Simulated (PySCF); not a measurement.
# BSiNH6S (SMILES NBS[SiH3]): BLYP/aug-pc-1

What is the vertical singlet–triplet gap of BSiNH6S at BLYP/aug-pc-1? 

Program for the calculation: PySCF 2.14.0.

2 further runs of the same task are left out: 2 set aside as unsound or not needed.

### Step 1. Starting point

The species is BSiNH6S (10 atoms), meant as a singlet with charge 0. SMILES: `NBS[SiH3]`. The coordinates come from a GFN2-xTB relaxation. This is one conformer, not always the lowest.

Bond lengths: N1–B2 1.382 Å, B2–S3 1.807 Å, S3–Si4 2.141 Å, N1–H5 1.007 Å, N1–H6 1.005 Å, B2–H7 1.171 Å, Si4–H8 1.459 Å, Si4–H9 1.460 Å, Si4–H10 1.453 Å. Some angles: N1–B2–S3 118.6°, B2–S3–Si4 103.5°, N1–B2–H7 120.5°, S3–B2–H7 120.9°, B2–N1–H5 122.5°, B2–N1–H6 124.2°, S3–Si4–H8 109.4°, S3–Si4–H9 109.2°, S3–Si4–H10 102.8°, H5–N1–H6 113.4°.

### Step 2. The energy at BLYP/aug-pc-1

calc.py

```python
# NBS[SiH3]
from pyscf import gto, dft

mol = gto.Mole()
mol.atom = [
    ('N', (0.256210, 2.272300, 0.511160)),
    ('B', (-0.142750, 0.999850, 0.148950)),
    ('S', (1.018680, -0.365900, 0.372360)),
    ('Si', (-0.042260, -2.056480, -0.403450)),
    ('H', (1.170270, 2.465720, 0.887060)),
    ('H', (-0.323140, 3.089770, 0.431510)),
    ('H', (-1.213410, 0.813570, -0.287550)),
    ('H', (-1.357250, -2.132750, 0.223580)),
    ('H', (-0.178660, -1.914650, -1.849790)),
    ('H', (0.812310, -3.171440, -0.033830)),
]
mol.max_memory = 1860
mol.verbose = 4
mol.basis = 'aug-pc-1'
mol.build()

myscf = dft.RKS(mol, xc='blyp')
myscf.conv_tol = 1e-10
myscf.grids.level = 4
myscf.kernel()
if not myscf.converged:
    myscf = myscf.newton().run(myscf.mo_coeff, myscf.mo_occ)

e_tot = myscf.e_tot
print('Final energy', e_tot)
```

The run is started by

```
OMP_NUM_THREADS=1 python calc.py
```

The log of the run:

```text
PySCF version 2.14.0

[INPUT] num. atoms = 10
[INPUT] num. electrons = 48
[INPUT] charge = 0
[INPUT] spin (= nelec alpha-beta = 2S) = 0
[INPUT] symmetry False subgroup None
[INPUT] Mole.unit = angstrom
[INPUT] Symbol           X                Y                Z      unit          X                Y                Z       unit  Magmom
[INPUT]  1 N      0.256210000000   2.272300000000   0.511160000000 AA    0.484166730375   4.294024672849   0.965952405833 Bohr   0.0
[INPUT]  2 B     -0.142750000000   0.999850000000   0.148950000000 AA   -0.269758404282   1.889442665646   0.281474706254 Bohr   0.0
[INPUT]  3 S      1.018680000000  -0.365900000000   0.372360000000 AA    1.925026208572  -0.691450788978   0.703658419743 Bohr   0.0
[INPUT]  4 Si    -0.042260000000  -2.056480000000  -0.403450000000 AA   -0.079859826024  -3.886183980646  -0.762410004956 Bohr   0.0
[INPUT]  5 H      1.170270000000   2.465720000000   0.887060000000 AA    2.211489791795   4.659535499863   1.676300456057 Bohr   0.0
[INPUT]  6 H     -0.323140000000   3.089770000000   0.431510000000 AA   -0.610646099892   5.838819087897   0.815435720011 Bohr   0.0
[INPUT]  7 H     -1.213410000000   0.813570000000  -0.287550000000 AA   -2.293012576808   1.537424483162  -0.543390747119 Bohr   0.0
[INPUT]  8 H     -1.357250000000  -2.132750000000   0.223580000000 AA   -2.564830782566  -4.030313392166   0.422504966930 Bohr   0.0
[INPUT]  9 H     -0.178660000000  -1.914650000000  -1.849790000000 AA   -0.337618469415  -3.618164124398  -3.495596487959 Bohr   0.0
[INPUT] 10 H      0.812310000000  -3.171440000000  -0.033830000000 AA    1.535043428245  -5.993153020491  -0.063929434794 Bohr   0.0

nuclear repulsion = 195.664967258848
number of shells = 24
number of NR pGTOs = 230
number of NR cGTOs = 154
basis = aug-pc-1
ecp = {}

******** <class 'pyscf.dft.rks.RKS'> ********
method = RKS
initial guess = minao
damping factor = 0
level_shift factor = 0
DIIS = <class 'pyscf.scf.diis.CDIIS'>
diis_start_cycle = 1
diis_space = 8
diis_damp = 0
SCF conv_tol = 1e-10
SCF conv_tol_grad = None
SCF max_cycles = 50
direct_scf = True
direct_scf_tol = 1e-13
XC library pyscf.dft.libxc version 7.0.0
    S. Lehtola, C. Steigemann, M. J.T. Oliveira, and M. A.L. Marques.,  SoftwareX 7, 1–5 (2018)
XC functionals = blyp
    A. D. Becke.,  Phys. Rev. A 38, 3098 (1988)
    C. Lee, W. Yang, and R. G. Parr.,  Phys. Rev. B 37, 785 (1988)
    B. Miehlich, A. Savin, H. Stoll, and H. Preuss.,  Chem. Phys. Lett. 157, 200 (1989)
radial grids:
    Treutler-Ahlrichs [JCP 102, 346 (1995); DOI:10.1063/1.469408] (M4) radial grids

becke partition: Becke, JCP 88, 2547 (1988); DOI:10.1063/1.454033
pruning grids: <function nwchem_prune>
grids dens level: 4
symmetrized grids: False
atomic radii adjust function: <function treutler_atomic_radii_adjust>
small_rho_cutoff = 0
Set gradient conv threshold to 1e-05
Initial guess from minao.
tot grids = 207840
init E= -771.069914317492
  HOMO = -0.280941519069899  LUMO = -0.0823284038892034  gap/eV = 5.40454
cycle= 1 E= -770.873179366496  delta_E= 0.197  |g|= 0.466  |ddm|= 3.91
  HOMO = -0.139140327078968  LUMO = -0.0175972219654357  gap/eV = 3.30736
cycle= 2 E= -770.762597109071  delta_E= 0.111  |g|= 0.813  |ddm|= 1.52
  HOMO = -0.207285111868656  LUMO = -0.0336202930369809  gap/eV = 4.72566
cycle= 3 E= -770.927067430269  delta_E= -0.164  |g|= 0.119  |ddm|= 1.02
  HOMO = -0.216375635778582  LUMO = -0.0316138679448867  gap/eV = 5.02762
cycle= 4 E= -770.931035650494  delta_E= -0.00397  |g|= 0.0397  |ddm|= 0.207
  HOMO = -0.211439770655758  LUMO = -0.0310459701802666  gap/eV = 4.90877
cycle= 5 E= -770.931484423924  delta_E= -0.000449  |g|= 0.0111  |ddm|= 0.0838
  HOMO = -0.212165036325115  LUMO = -0.0311809832434373  gap/eV = 4.92483
cycle= 6 E= -770.931526958049  delta_E= -4.25e-05  |g|= 0.00322  |ddm|= 0.0241
  HOMO = -0.212254274863314  LUMO = -0.0312501078456551  gap/eV = 4.92537
cycle= 7 E= -770.931530304139  delta_E= -3.35e-06  |g|= 0.00049  |ddm|= 0.00612
  HOMO = -0.212218943637387  LUMO = -0.031232013600746  gap/eV = 4.92491
cycle= 8 E= -770.931530384163  delta_E= -8e-08  |g|= 0.000109  |ddm|= 0.0013
  HOMO = -0.2122168576102  LUMO = -0.0312337875201663  gap/eV = 4.92480
cycle= 9 E= -770.931530387793  delta_E= -3.63e-09  |g|= 5.61e-05  |ddm|= 0.000384
  HOMO = -0.212220416774324  LUMO = -0.0312345982878401  gap/eV = 4.92487
cycle= 10 E= -770.931530388839  delta_E= -1.05e-09  |g|= 9.83e-06  |ddm|= 0.000111
  HOMO = -0.212221527442595  LUMO = -0.0312350598546796  gap/eV = 4.92489
cycle= 11 E= -770.931530388872  delta_E= -3.26e-11  |g|= 4.36e-06  |ddm|= 3e-05
  HOMO = -0.212220357580188  LUMO = -0.0312347886119881  gap/eV = 4.92487
Extra cycle  E= -770.931530388868  delta_E= 3.98e-12  |g|= 6.35e-06  |ddm|= 1.82e-05
converged SCF energy = -770.931530388868
Final energy -770.931530388868
```

Wall time 15 s (1 thread of AMD EPYC 9R45 (Zen 5), shared host); peak memory 1.1 GiB.

### Step 3. The triplet

input.py

```python
from pyscf import gto, dft

mol = gto.M(
    atom='''
N        0.256210       2.272300       0.511160
B       -0.142750       0.999850       0.148950
S        1.018680      -0.365900       0.372360
Si      -0.042260      -2.056480      -0.403450
H        1.170270       2.465720       0.887060
H       -0.323140       3.089770       0.431510
H       -1.213410       0.813570      -0.287550
H       -1.357250      -2.132750       0.223580
H       -0.178660      -1.914650      -1.849790
H        0.812310      -3.171440      -0.033830
''',
    verbose=4,
    max_memory=1860,
    basis='aug-pc-1',
    spin=2,
)

mf = dft.UKS(mol, xc='blyp')
mf.grids.level = 4
mf.conv_tol = 1e-10
mf.kernel()
if not mf.converged:
    mf = mf.newton().run(mf.mo_coeff, mf.mo_occ)

etot = mf.e_tot
print('E(%s) = %.9f' % ('BLYP', etot))
```

The run is started by

```
OMP_NUM_THREADS=1 python input.py
```

The log of the run:

```text
PySCF version 2.14.0

[INPUT] num. atoms = 10
[INPUT] num. electrons = 48
[INPUT] charge = 0
[INPUT] spin (= nelec alpha-beta = 2S) = 2
[INPUT] symmetry False subgroup None
[INPUT] Mole.unit = angstrom
[INPUT] Symbol           X                Y                Z      unit          X                Y                Z       unit  Magmom
[INPUT]  1 N      0.256210000000   2.272300000000   0.511160000000 AA    0.484166730375   4.294024672849   0.965952405833 Bohr   0.0
[INPUT]  2 B     -0.142750000000   0.999850000000   0.148950000000 AA   -0.269758404282   1.889442665646   0.281474706254 Bohr   0.0
[INPUT]  3 S      1.018680000000  -0.365900000000   0.372360000000 AA    1.925026208572  -0.691450788978   0.703658419743 Bohr   0.0
[INPUT]  4 Si    -0.042260000000  -2.056480000000  -0.403450000000 AA   -0.079859826024  -3.886183980646  -0.762410004956 Bohr   0.0
[INPUT]  5 H      1.170270000000   2.465720000000   0.887060000000 AA    2.211489791795   4.659535499863   1.676300456057 Bohr   0.0
[INPUT]  6 H     -0.323140000000   3.089770000000   0.431510000000 AA   -0.610646099892   5.838819087897   0.815435720011 Bohr   0.0
[INPUT]  7 H     -1.213410000000   0.813570000000  -0.287550000000 AA   -2.293012576808   1.537424483162  -0.543390747119 Bohr   0.0
[INPUT]  8 H     -1.357250000000  -2.132750000000   0.223580000000 AA   -2.564830782566  -4.030313392166   0.422504966930 Bohr   0.0
[INPUT]  9 H     -0.178660000000  -1.914650000000  -1.849790000000 AA   -0.337618469415  -3.618164124398  -3.495596487959 Bohr   0.0
[INPUT] 10 H      0.812310000000  -3.171440000000  -0.033830000000 AA    1.535043428245  -5.993153020491  -0.063929434794 Bohr   0.0

nuclear repulsion = 195.664967258848
number of shells = 24
number of NR pGTOs = 230
number of NR cGTOs = 154
basis = aug-pc-1
ecp = {}

******** <class 'pyscf.dft.uks.UKS'> ********
method = UKS
initial guess = minao
damping factor = 0
level_shift factor = 0
DIIS = <class 'pyscf.scf.diis.CDIIS'>
diis_start_cycle = 1
diis_space = 8
diis_damp = 0
SCF conv_tol = 1e-10
SCF conv_tol_grad = None
SCF max_cycles = 50
direct_scf = True
direct_scf_tol = 1e-13
number electrons alpha = 25  beta = 23
XC library pyscf.dft.libxc version 7.0.0
    S. Lehtola, C. Steigemann, M. J.T. Oliveira, and M. A.L. Marques.,  SoftwareX 7, 1–5 (2018)
XC functionals = blyp
    A. D. Becke.,  Phys. Rev. A 38, 3098 (1988)
    C. Lee, W. Yang, and R. G. Parr.,  Phys. Rev. B 37, 785 (1988)
    B. Miehlich, A. Savin, H. Stoll, and H. Preuss.,  Chem. Phys. Lett. 157, 200 (1989)
radial grids:
    Treutler-Ahlrichs [JCP 102, 346 (1995); DOI:10.1063/1.469408] (M4) radial grids

becke partition: Becke, JCP 88, 2547 (1988); DOI:10.1063/1.454033
pruning grids: <function nwchem_prune>
grids dens level: 4
symmetrized grids: False
atomic radii adjust function: <function treutler_atomic_radii_adjust>
small_rho_cutoff = 0
Set gradient conv threshold to 1e-05
tot grids = 207840
init E= -771.069914317492
[... the frontier-level lines of each cycle are left out ...]


cycle= 1 E= -770.644951594932  delta_E= 0.425  |g|= 0.402  |ddm|=    3


cycle= 2 E= -769.8438295214  delta_E= 0.801  |g|= 1.08  |ddm|= 4.31


cycle= 3 E= -770.621086258381  delta_E= -0.777  |g|= 0.348  |ddm|=  4.5


cycle= 4 E= -770.72184419963  delta_E= -0.101  |g|= 0.182  |ddm|= 3.44


cycle= 5 E= -770.692676753924  delta_E= 0.0292  |g|= 0.198  |ddm|=  3.7


cycle= 6 E= -770.73708632452  delta_E= -0.0444  |g|= 0.101  |ddm|= 3.72


cycle= 7 E= -770.744126238872  delta_E= -0.00704  |g|= 0.0469  |ddm|= 0.606


cycle= 8 E= -770.745047221617  delta_E= -0.000921  |g|= 0.0406  |ddm|= 1.86


cycle= 9 E= -770.746309337643  delta_E= -0.00126  |g|= 0.0145  |ddm|= 0.436


cycle= 10 E= -770.746324261357  delta_E= -1.49e-05  |g|= 0.0143  |ddm|= 0.164


cycle= 11 E= -770.746479728601  delta_E= -0.000155  |g|= 0.00514  |ddm|= 0.0986


cycle= 12 E= -770.746496872601  delta_E= -1.71e-05  |g|= 0.00238  |ddm|= 0.0341


cycle= 13 E= -770.746501390375  delta_E= -4.52e-06  |g|= 0.00069  |ddm|= 0.0389


cycle= 14 E= -770.746500409296  delta_E= 9.81e-07  |g|= 0.00118  |ddm|= 0.0244


cycle= 15 E= -770.746501675486  delta_E= -1.27e-06  |g|= 0.000334  |ddm|= 0.0248


cycle= 16 E= -770.746501757985  delta_E= -8.25e-08  |g|= 0.000143  |ddm|= 0.00824


cycle= 17 E= -770.746501773111  delta_E= -1.51e-08  |g|= 6.29e-05  |ddm|= 0.00154


cycle= 18 E= -770.746501776593  delta_E= -3.48e-09  |g|= 1.52e-05  |ddm|= 0.000712


cycle= 19 E= -770.746501776779  delta_E= -1.86e-10  |g|= 5.96e-06  |ddm|= 0.000152


cycle= 20 E= -770.746501776811  delta_E= -3.21e-11  |g|= 8.8e-07  |ddm|= 8.7e-05


Extra cycle  E= -770.746501776791  delta_E= 2.06e-11  |g|= 4.86e-06  |ddm|= 0.000104
converged SCF energy = -770.746501776791  <S^2> = 2.0033108  2S+1 = 3.0022064
E(BLYP) = -770.746501777
```

Wall time 35 s (1 thread of AMD EPYC 9R45 (Zen 5), shared host); peak memory 1.1 GiB.

### Step 4. Summary of results

At BLYP/aug-pc-1:

| quantity | value |
| --- | --- |
| singlet: total energy | -770.93153 Eh |
| singlet: dipole moment | 1.50 D |
| singlet: HOMO energy | -5.77 eV |
| singlet: LUMO energy | -0.85 eV |
| singlet: HOMO–LUMO gap | 4.92 eV |
| triplet: total energy | -770.74650 Eh |
| triplet: dipole moment | 1.16 D |
| triplet: HOMO energy (highest over α and β) | -1.39 eV |
| triplet: ⟨S²⟩ | 2.003 |
| vertical energy of the triplet above the singlet | 5.035 eV |

**Reading.** At this shape the triplet lies 5.03 eV (116 kcal/mol) above the singlet.
